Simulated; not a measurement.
Molecular dynamics of Ti13In4N4

Input:

```yaml
accuracy: low
crystal:
  lattice:
    - [-4.187884, 4.187884, 4.187884]
    - [4.187884, -4.187884, 4.187884]
    - [4.187884, 4.187884, -4.187884]
  atoms:
    - { symbol: Ti, position: [0.44858799, 0.22347871, 0.21424086] }
    - { symbol: Ti, position: [0.2383326, 0.24903274, 0.4872799] }
    - { symbol: Ti, position: [0.23577831, 0.50725124, 0.266668] }
    - { symbol: In, position: [-0.03427647, 0.02110924, -0.01342083] }
    - { symbol: "N", position: [0.48869427, 0.5004476, 0.48870652] }
    - { symbol: Ti, position: [-0.00884895, 0.76587642, 0.21426408] }
    - { symbol: Ti, position: [0.73844656, 0.75052922, 0.48878511] }
    - { symbol: Ti, position: [0.75915045, 0.03067911, 0.2665981] }
    - { symbol: In, position: [0.51124186, 0.47906517, -0.00995276] }
    - { symbol: "N", position: [-0.01163274, 0.00015984, 0.48860867] }
    - { symbol: Ti, position: [0.0291668, 0.27764812, 0.7625578] }
    - { symbol: Ti, position: [0.73828635, 0.24969505, -0.0117239] }
    - { symbol: Ti, position: [0.71759309, 0.46934267, 0.71033443] }
    - { symbol: In, position: [0.51481684, 0.01129078, 0.52599314] }
    - { symbol: "N", position: [0.00468899, 0.51651227, -0.01186986] }
    - { symbol: Ti, position: [0.48514658, 0.7336568, 0.76258024] }
    - { symbol: Ti, position: [0.35515986, 0.74913081, 0.10471023] }
    - { symbol: Ti, position: [0.24125311, -0.00699274, 0.71026011] }
    - { symbol: In, position: [-0.03815292, 0.48877289, 0.45061593] }
    - { symbol: "N", position: [0.4718647, -0.01665852, -0.01131071] }
    - { symbol: Ti, position: [0.12172612, 0.75116067, 0.87231155] }
basis:
  ecutwfc: 420.0
kpoints:
  mp_grid: { grid: [3, 3, 3] }
hamiltonian:
  xc: pbe
  dispersion: d3bj
scf:
  occupations: { method: fermi_dirac, width: 0.05 }
  lower_state_search: "off"
md:
  timestep: 1
  n_steps: 160
  ensemble: nve
  temperature: 3000.0
  initial_velocities: maxwell_boltzmann
  seed: 299007
```

Launched with:

```bash
$ dft run input.yaml --threads 4 --pin off --max-ram 10240MiB --backend cpu --events-out ev --progress --plain --runs-dir out
```

It starts from a relaxed structure.

Output, in part (step lines):

```
md step     0: t =     0.00 fs  T =  3000.0 K  F+E_penalty+E_count = -56446.92820142 eV  E_kin = 7.755600 eV  conserved = -56439.17260149 eV  (9 SCF iters)
[... lines left out ...]
```

The steps, from the saved trajectory:

```tsv
time (fs)	T (K)	potential energy less start (eV)	conserved less start (meV/atom)
0	3000	0.000	0.00
5	2795	0.530	0.03
10	2280	1.865	0.10
15	1666	3.452	0.16
20	1154	4.775	0.19
25	832	5.609	0.19
30	706	5.934	0.18
35	760	5.795	0.17
40	941	5.325	0.14
45	1156	4.769	0.11
50	1325	4.332	0.10
55	1423	4.080	0.11
60	1465	3.970	0.13
65	1514	3.844	0.15
70	1614	3.586	0.13
75	1716	3.321	0.10
80	1719	3.314	0.08
85	1584	3.662	0.11
90	1404	4.130	0.16
95	1329	4.325	0.18
100	1409	4.115	0.14
105	1535	3.789	0.10
110	1582	3.669	0.10
115	1535	3.790	0.13
120	1492	3.903	0.16
125	1547	3.760	0.16
130	1680	3.416	0.12
135	1791	3.128	0.11
140	1822	3.047	0.11
145	1775	3.169	0.11
150	1662	3.462	0.12
155	1523	3.821	0.15
160	1432	4.057	0.15
```

All steps were run. The conserved energy stayed within 0.2 meV per atom of its start (net change 0.15 meV per atom), so the integration is sound. Over the second half the temperature averaged 0.53 of the 3000 K drawn at the start: a run that starts near a minimum puts about half its kinetic energy into the potential. A run of 0.16 ps of so small a system gives no equilibrium averages. Limits of this set-up: coarse k mesh, a small cell, in which the defect meets its images, a typed lattice constant that wasn't relaxed here, low accuracy level.

Mean squared displacements from the first frame to the last, about the centre of mass: Ti 0.05 Å², In 0.06 Å², N 0.04 Å².

Last frame:

```xyz
21
Lattice="-4.1879 4.1879 4.1879 4.1879 -4.1879 4.1879 4.1879 4.1879 -4.1879" Properties=species:S:1:pos:R:3
Ti 0.011 1.883 1.693
Ti 2.149 1.981 0.147
Ti 2.202 -0.127 2.053
In 0.013 -0.026 0.011
N 2.361 2.035 2.242
Ti 4.144 -2.285 2.174
Ti 1.896 1.946 4.214
Ti -1.942 4.279 2.321
In -0.068 0.023 4.041
N 1.997 1.998 -2.064
Ti 4.221 2.252 -1.973
Ti -2.476 2.107 4.322
Ti 2.140 4.130 2.092
In 0.300 4.126 -0.068
N 2.082 -2.142 2.270
Ti 4.217 1.885 2.015
Ti 2.211 -1.317 4.301
Ti 2.123 3.887 -1.968
In 4.037 -0.253 -0.098
N -2.072 2.029 2.160
Ti 6.049 0.937 0.161
```

Time of the run: 17 min on 4 threads of Intel(R) Xeon(R) Platinum 8488C (Sapphire Rapids) (shared host), peak memory 1.6 GiB.
